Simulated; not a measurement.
**Si: biaxial against axial strain**

The task, for Si: map the energy over biaxial and axial strain.

Method: DFT r2SCAN, scalar-relativistic, plane waves, PAW.

### Step 1. The system as given

Symmetry: I4/mmm, No. 139, tetragonal system. The conventional cell has a = 3.254 Å, b = 3.254 Å, c = 2.641 Å, α = 90.00°, β = 90.00°, γ = 90.00°. Si (site symmetry 4/mmm) has 10 Si at 2.64 to 2.65 Å as nearest neighbours.

Coordinates:

```cif
data_structure
_symmetry_space_group_name_H-M 'P 1'
_symmetry_Int_Tables_number 1
_cell_length_a 2.6527
_cell_length_b 2.6527
_cell_length_c 2.6527
_cell_angle_alpha 104.343
_cell_angle_beta 104.343
_cell_angle_gamma 120.301
_cell_volume 13.98
loop_
_atom_site_label
_atom_site_type_symbol
_atom_site_fract_x
_atom_site_fract_y
_atom_site_fract_z
_atom_site_occupancy
Si1 Si 0.00000 0.00000 0.00000 1
```

It goes back to an entry of the Materials Project, which need not be the stable form.

No relaxation comes first: the listed cell is the starting point.

### Step 2. The reference: the undisturbed cell on the scan's mesh

Input file input.yaml:

```yaml
crystal:
  lattice:
    - [-1.62691493, 1.62691493, 1.32032985]
    - [1.62691493, -1.62691493, 1.32032985]
    - [1.62691493, 1.62691493, -1.32032985]
  atoms:
    - { symbol: Si, position: [0.0, 0.0, 0.0] }
basis:
  ecutwfc: 500
kpoints:
  mp_grid: { grid: [22, 22, 22] }
hamiltonian:
  xc: r2scan
scf:
  occupations: { method: gaussian, width: 0.15 }
output:
  forces: true
  stress: true
  eigenvalues: true
  write_density: true
  write_potential: true
  elf: true
  volumetric_format: npy
```

Command:

```sh
$ dft run input.yaml --threads 1 --pin off --max-ram 2560MiB --backend cpu --events-out ev --progress --plain --runs-dir out
```

The program printed (excerpt; [...] marks lines left out):

```text
Warning: RAYON_NUM_THREADS=1 ignored (pool sized by the plan → 1); use --threads N
[...]
Pseudopotentials: kind: paw
Pseudopotential: Si, paw, valence charge 4, recommended cutoff 500 eV (meta_gga), Si.paw
Functional definition: r2SCAN
[...]
Crystal: 1 atoms, lattice volume = 13.979 Å³
Basis set: ecut = 500 eV, 357 PW (Γ), exchange–correlation on 80×80×80 points (64 copies of the dense FFT grid, shifted against one another)
Bands: 6, of which v1, the nominal top of the filled ones, is band 2 counted from 1 (1 counted from 0)
Symmetry: 16 space group operations
Space group: I4/mmm (ITA 139), of the structure as read, at distance tolerance 2.4e-5 Å
k-points: 834 of 10648
[...]
SCF iter   6: F=-638.398505 eV  HF=-638.398505 eV  |F-HF|=1.06e-9  |Δ(HF+E_count)|=   3.19e-8  Δρ=1.89e-6  dr2=2.46e-10  dr2_τ=4.22e-12  ethr=5.73e-10  ⟨swp⟩=5.9  Hψ=23034  notcnv=0
[...]
SCF converged after 6 iterations
Free energy (F): -638.398505 eV
[...]
E sigma→0 (E₀):  -638.396370 eV
Entropy (-TS):   -0.004270 eV (-4.270 meV/atom)
Fermi energy:    11.202209 eV
[...]
--- Forces (eV/Å), atoms counted from 1 ---
  atom   1  Si     0.00000000    -0.00000000    -0.00000000
[...]
--- Stress (GPa, compression-positive) ---
        0.684756      -0.000000      -0.000000
       -0.000000       0.684756       0.000000
       -0.000000       0.000000      -1.655184
  P = ⅓ Tr σ = -0.0952 GPa (-0.952 kbar)
--- Band table (eV; the first three rows and the last of 834) ---
  k-point 0: bands = ["-4.4532", "21.2749", "22.0734", "22.0734", "25.0606", "26.2792"]
[...]
```

Run time: 7.4 s. Hardware: 1 thread of Intel Xeon 6975P-C (Granite Rapids), shared host; peak memory 0.46 GiB.

Axes a, b and c in the maps are those of this run's conventional cell (a, b, c = 3.254, 3.254, 2.641 Å).

Density in a lattice plane of the grid's cell (edges 3.25 and 2.64 Å, at 0.000 of the third edge), which holds Si.

Ten even steps from '0' (0.03 e/Å³) to '9' (0.38 e/Å³):
```
013579986543334568997531
335799986543334568999753
667899876543334567899876
999999865443334456899999
999998765443334456789999
999887655443334455678899
888776554433333445567788
887766554433333445566778
888776554433333445567788
999887655443334455678899
999998765443334456789999
999999865443334456899999
667899876543334567899876
335799986543334568999753
013579986543334568997531
002479986543334568997420
```
Columns run along the first of these edges and rows up along the second, over one cell in 24 and 16 even steps from the bottom left corner. Atoms in the plane (fractional): Si at (0.00, 0.00).

ELF in the same plane.

Ten even steps from ' ' (0.16) to '@' (0.77):
```
**==--::==**##**++--..      ..--++**##**==::--==
::::::--++**##**++--..      ..--++**##**++--::::
----==++**####**==::..      ..::==**####**++==--
++++****####**++==::..      ..::==++**####****++
**########**++==--..          ..--==++**########
######****++==--::..          ..::--==++****####
******++++==--::::..          ..::::--==++++****
++++++++====--::....          ....::--====++++++
******++++==--::::..          ..::::--==++++****
######****++==--::..          ..::--==++****####
**########**++==--..          ..--==++**########
++++****####**++==::..      ..::==++**####****++
----==++**####**==::..      ..::==**####**++==--
::::::--++**##**++--..      ..--++**##**++--::::
**==--::==**##**++--..      ..--++**##**==::--==
@@##==::--++****++--..      ..--++****++--::==##
```
Columns run along the first of these edges and rows up along the second, over one cell in 24 and 16 even steps from the bottom left corner. Atoms in the plane (fractional): Si at (0.00, 0.00).

Both are smooth fields of the valence electrons: close to the nuclei they are not physical.

Maxima of ELF outside the ion cores: 0.72 on the Si–Si line, 0.9 Å from Si; 0.61 in the shell around Si, 0.9 Å from Si.

The reference gives a free energy of -638.3985 eV, pressure -0.10 GPa, largest force 0.000 eV/Å and gap on the mesh none (metal).

### Step 3. Next: biaxial against axial strain

The cell is strained by p along both x and y and by q along z, with fractional coordinates fixed.

### Step 4. p = -0.080, q = -0.080

Input file input.yaml:

```yaml
crystal:
  lattice:
    - [-1.4967617356, 1.4967617356, 1.214703462]
    - [1.4967617356, -1.4967617356, 1.214703462]
    - [1.4967617356, 1.4967617356, -1.214703462]
  atoms:
    - { symbol: Si, position: [0.0, 0.0, 0.0] }
basis:
  ecutwfc: 500
kpoints:
  mp_grid: { grid: [22, 22, 22] }
hamiltonian:
  xc: r2scan
scf:
  occupations: { method: gaussian, width: 0.15 }
output:
  forces: true
  stress: true
  eigenvalues: true
```

Command:

```sh
$ dft run input.yaml --threads 1 --pin off --max-ram 2560MiB --backend cpu --events-out ev --progress --plain --runs-dir out
```

The program printed (excerpt; [...] marks lines left out):

```text
Warning: RAYON_NUM_THREADS=1 ignored (pool sized by the plan → 1); use --threads N
[...]
Pseudopotentials: kind: paw
Pseudopotential: Si, paw, valence charge 4, recommended cutoff 500 eV (meta_gga), Si.paw
Functional definition: r2SCAN
[...]
Crystal: 1 atoms, lattice volume = 10.885 Å³
Basis set: ecut = 500 eV, 273 PW (Γ), exchange–correlation on 72×72×72 points (64 copies of the dense FFT grid, shifted against one another)
[...]
Entropy (-TS):   -0.004152 eV (-4.152 meV/atom)
Fermi energy:    15.073498 eV
[...]
--- Forces (eV/Å), atoms counted from 1 ---
  atom   1  Si     0.00000000     0.00000000     0.00000000
[...]
--- Stress (GPa, compression-positive) ---
       44.004009      -0.000000      -0.000000
       -0.000000      44.004009       0.000000
       -0.000000       0.000000      43.579585
  P = ⅓ Tr σ = 43.8625 GPa (438.625 kbar)
--- Band table (eV; the first three rows and the last of 834) ---
  k-point 0: bands = ["-3.2190", "25.7828", "29.0205", "29.0205", "30.1836", "33.0256"]
[...]
```

It took 5.5 s on 1 thread of Intel Xeon 6975P-C (Granite Rapids), shared host; peak memory 0.44 GiB.

### Step 5. At p = -0.080, q = 0.000

Edit input.yaml of step 4 so:

```diff
@@ -2,5 +2,5 @@
   lattice:
-    - [-1.4967617356, 1.4967617356, 1.214703462]
-    - [1.4967617356, -1.4967617356, 1.214703462]
-    - [1.4967617356, 1.4967617356, -1.214703462]
+    - [-1.4967617356, 1.4967617356, 1.32032985]
+    - [1.4967617356, -1.4967617356, 1.32032985]
+    - [1.4967617356, 1.4967617356, -1.32032985]
   atoms:
```

Command:

```sh
$ dft run input.yaml --threads 1 --pin off --max-ram 2560MiB --backend cpu --events-out ev --progress --plain --runs-dir out
```

The program printed (excerpt; [...] marks lines left out):

```text
[...]
SCF converged after 6 iterations
Free energy (F): -638.234933 eV
[...]
E sigma→0 (E₀):  -638.233026 eV
Entropy (-TS):   -0.003814 eV (-3.814 meV/atom)
Fermi energy:    13.692033 eV
[...]
--- Forces (eV/Å), atoms counted from 1 ---
  atom   1  Si    -0.00000000    -0.00000000     0.00000000
[...]
--- Stress (GPa, compression-positive) ---
       27.919080      -0.000000      -0.000000
       -0.000000      27.919080       0.000000
       -0.000000       0.000000      17.482179
  P = ⅓ Tr σ = 24.4401 GPa (244.401 kbar)
--- Band table (eV; the first three rows and the last of 834) ---
  k-point 0: bands = ["-3.6667", "25.6095", "27.9843", "27.9843", "29.5391", "29.5391"]
[...]
```

Run time: 3.9 s. Hardware: 1 thread of Intel Xeon 6975P-C (Granite Rapids), shared host; peak memory 0.44 GiB.

### Step 6. At p = -0.080, q = 0.080

Edit input.yaml of step 5 so:

```diff
@@ -2,5 +2,5 @@
   lattice:
-    - [-1.4967617356, 1.4967617356, 1.32032985]
-    - [1.4967617356, -1.4967617356, 1.32032985]
-    - [1.4967617356, 1.4967617356, -1.32032985]
+    - [-1.4967617356, 1.4967617356, 1.425956238]
+    - [1.4967617356, -1.4967617356, 1.425956238]
+    - [1.4967617356, 1.4967617356, -1.425956238]
   atoms:
```

Command:

```sh
$ dft run input.yaml --threads 1 --pin off --max-ram 2560MiB --backend cpu --events-out ev --progress --plain --runs-dir out
```

The program printed (excerpt; [...] marks lines left out):

```text
[...]
SCF converged after 6 iterations
Free energy (F): -638.300977 eV
[...]
E sigma→0 (E₀):  -638.298855 eV
Entropy (-TS):   -0.004242 eV (-4.242 meV/atom)
Fermi energy:    12.448393 eV
[...]
--- Forces (eV/Å), atoms counted from 1 ---
  atom   1  Si    -0.00000000     0.00000000    -0.00000000
[...]
--- Stress (GPa, compression-positive) ---
       14.394548       0.000000       0.000000
        0.000000      14.394548       0.000000
        0.000000       0.000000       6.649968
  P = ⅓ Tr σ = 11.8130 GPa (118.130 kbar)
--- Band table (eV; the first three rows and the last of 834) ---
  k-point 0: bands = ["-4.0510", "25.4730", "26.4763", "26.4763", "26.8545", "26.8545"]
[...]
```

Run time: 3.9 s. Hardware: 1 thread of Intel Xeon 6975P-C (Granite Rapids), shared host; peak memory 0.44 GiB.

### Step 7. Point p = 0.000, q = -0.080

Input file input.yaml:

```yaml
crystal:
  lattice:
    - [-1.62691493, 1.62691493, 1.214703462]
    - [1.62691493, -1.62691493, 1.214703462]
    - [1.62691493, 1.62691493, -1.214703462]
  atoms:
    - { symbol: Si, position: [0.0, 0.0, 0.0] }
basis:
  ecutwfc: 500
kpoints:
  mp_grid: { grid: [22, 22, 22] }
hamiltonian:
  xc: r2scan
scf:
  occupations: { method: gaussian, width: 0.15 }
output:
  forces: true
  stress: true
  eigenvalues: true
  write_density: true
  write_potential: true
  elf: true
  volumetric_format: npy
```

Command:

```sh
$ dft run input.yaml --threads 1 --pin off --max-ram 2560MiB --backend cpu --events-out ev --progress --plain --runs-dir out
```

The program printed (excerpt; [...] marks lines left out):

```text
Warning: RAYON_NUM_THREADS=1 ignored (pool sized by the plan → 1); use --threads N
[...]
Pseudopotentials: kind: paw
Pseudopotential: Si, paw, valence charge 4, recommended cutoff 500 eV (meta_gga), Si.paw
Functional definition: r2SCAN
[...]
Crystal: 1 atoms, lattice volume = 12.861 Å³
Basis set: ecut = 500 eV, 333 PW (Γ), exchange–correlation on 80×80×80 points (64 copies of the dense FFT grid, shifted against one another)
[...]
Entropy (-TS):   -0.003916 eV (-3.916 meV/atom)
Fermi energy:    12.430520 eV
[...]
--- Forces (eV/Å), atoms counted from 1 ---
  atom   1  Si    -0.00000000     0.00000000     0.00000000
[...]
--- Stress (GPa, compression-positive) ---
        8.396956       0.000000      -0.000000
        0.000000       8.396956      -0.000000
       -0.000000      -0.000000      17.271896
  P = ⅓ Tr σ = 11.3553 GPa (113.553 kbar)
--- Band table (eV; the first three rows and the last of 834) ---
  k-point 0: bands = ["-4.1023", "21.4535", "22.8235", "22.8235", "25.2345", "30.5943"]
[...]
```

Wall time 7.1 s (1 thread of Intel Xeon 6975P-C (Granite Rapids), shared host); peak memory 0.46 GiB.

The maps below are laid out on this run's own conventional cell (a, b, c = 3.254, 3.254, 2.429 Å).

Density in a lattice plane of the grid's cell (edges 3.25 and 2.43 Å, at 0.000 of the third edge), which holds Si.

Ten even steps from ' ' (0.03 e/Å³) to '@' (0.45 e/Å³):
```
  ..::==**######++==----------==++######**==::..
::--==**##%%##**++==----------==++**##%%##**==--
****##%%%%%%##**++==----------==++**##%%%%%%##**
@@@@@@@@%%%%##**++==----------==++**##%%%%@@@@@@
@@@@@@@@%%##**++====----------====++**##%%@@@@@@
@@@@@@%%##****++==--------------==++****##%%@@@@
@@@@%%%%##**++++==--------------==++++**##%%%%@@
@@@@@@%%##****++==--------------==++****##%%@@@@
@@@@@@@@%%##**++====----------====++**##%%@@@@@@
@@@@@@@@%%%%##**++==----------==++**##%%%%@@@@@@
****##%%%%%%##**++==----------==++**##%%%%%%##**
::--==**##%%##**++==----------==++**##%%##**==--
  ..::==**######++==----------==++######**==::..
    ..--**######++==----------==++######**--..  
```
Columns run along the first of these edges and rows up along the second, over one cell in 24 and 14 even steps from the bottom left corner. Atoms in the plane (fractional): Si at (0.00, 0.00).

ELF in the same plane.

Values, 8 rows by 12 columns:
```
0.31 0.28 0.42 0.56 0.46 0.25 0.16 0.25 0.46 0.56 0.42 0.28
0.43 0.49 0.58 0.56 0.40 0.23 0.16 0.23 0.40 0.56 0.58 0.49
0.65 0.65 0.60 0.49 0.34 0.21 0.16 0.21 0.34 0.49 0.60 0.65
0.65 0.63 0.56 0.44 0.30 0.20 0.16 0.20 0.30 0.44 0.56 0.63
0.65 0.65 0.60 0.49 0.34 0.21 0.16 0.21 0.34 0.49 0.60 0.65
0.43 0.49 0.58 0.56 0.40 0.23 0.16 0.23 0.40 0.56 0.58 0.49
0.31 0.28 0.42 0.56 0.46 0.25 0.16 0.25 0.46 0.56 0.42 0.28
0.73 0.37 0.33 0.52 0.47 0.26 0.16 0.26 0.47 0.52 0.33 0.37
```
Columns run along the first of these edges and rows up along the second, over one cell in 12 and 8 even steps from the bottom left corner. Atoms in the plane (fractional): Si at (0.00, 0.00).

Both are smooth fields of the valence electrons: close to the nuclei they are not physical.

Maxima of ELF outside the ion cores: 0.70 on the Si–Si line, 0.9 Å from Si.

### Step 8. At p = 0.000, q = 0.080

Input file input.yaml:

```yaml
crystal:
  lattice:
    - [-1.62691493, 1.62691493, 1.425956238]
    - [1.62691493, -1.62691493, 1.425956238]
    - [1.62691493, 1.62691493, -1.425956238]
  atoms:
    - { symbol: Si, position: [0.0, 0.0, 0.0] }
basis:
  ecutwfc: 500
kpoints:
  mp_grid: { grid: [22, 22, 22] }
hamiltonian:
  xc: r2scan
scf:
  occupations: { method: gaussian, width: 0.15 }
output:
  forces: true
  stress: true
  eigenvalues: true
```

Command:

```sh
$ dft run input.yaml --threads 1 --pin off --max-ram 2560MiB --backend cpu --events-out ev --progress --plain --runs-dir out
```

The program printed (excerpt; [...] marks lines left out):

```text
[...]
SCF converged after 6 iterations
Free energy (F): -638.354714 eV
[...]
E sigma→0 (E₀):  -638.352480 eV
Entropy (-TS):   -0.004468 eV (-4.468 meV/atom)
Fermi energy:    10.111913 eV
[...]
--- Forces (eV/Å), atoms counted from 1 ---
  atom   1  Si     0.00000000     0.00000000     0.00000000
[...]
--- Stress (GPa, compression-positive) ---
       -4.335230      -0.000000       0.000000
       -0.000000      -4.335230       0.000000
        0.000000      -0.000000      -9.624615
  P = ⅓ Tr σ = -6.0984 GPa (-60.984 kbar)
--- Band table (eV; the first three rows and the last of 834) ---
  k-point 0: bands = ["-4.7598", "21.0554", "21.0554", "21.1339", "22.9745", "24.5954"]
[...]
```

It took 5 s on 1 thread of Intel Xeon 6975P-C (Granite Rapids), shared host; peak memory 0.47 GiB.

(Continued in part 2 of 3.)
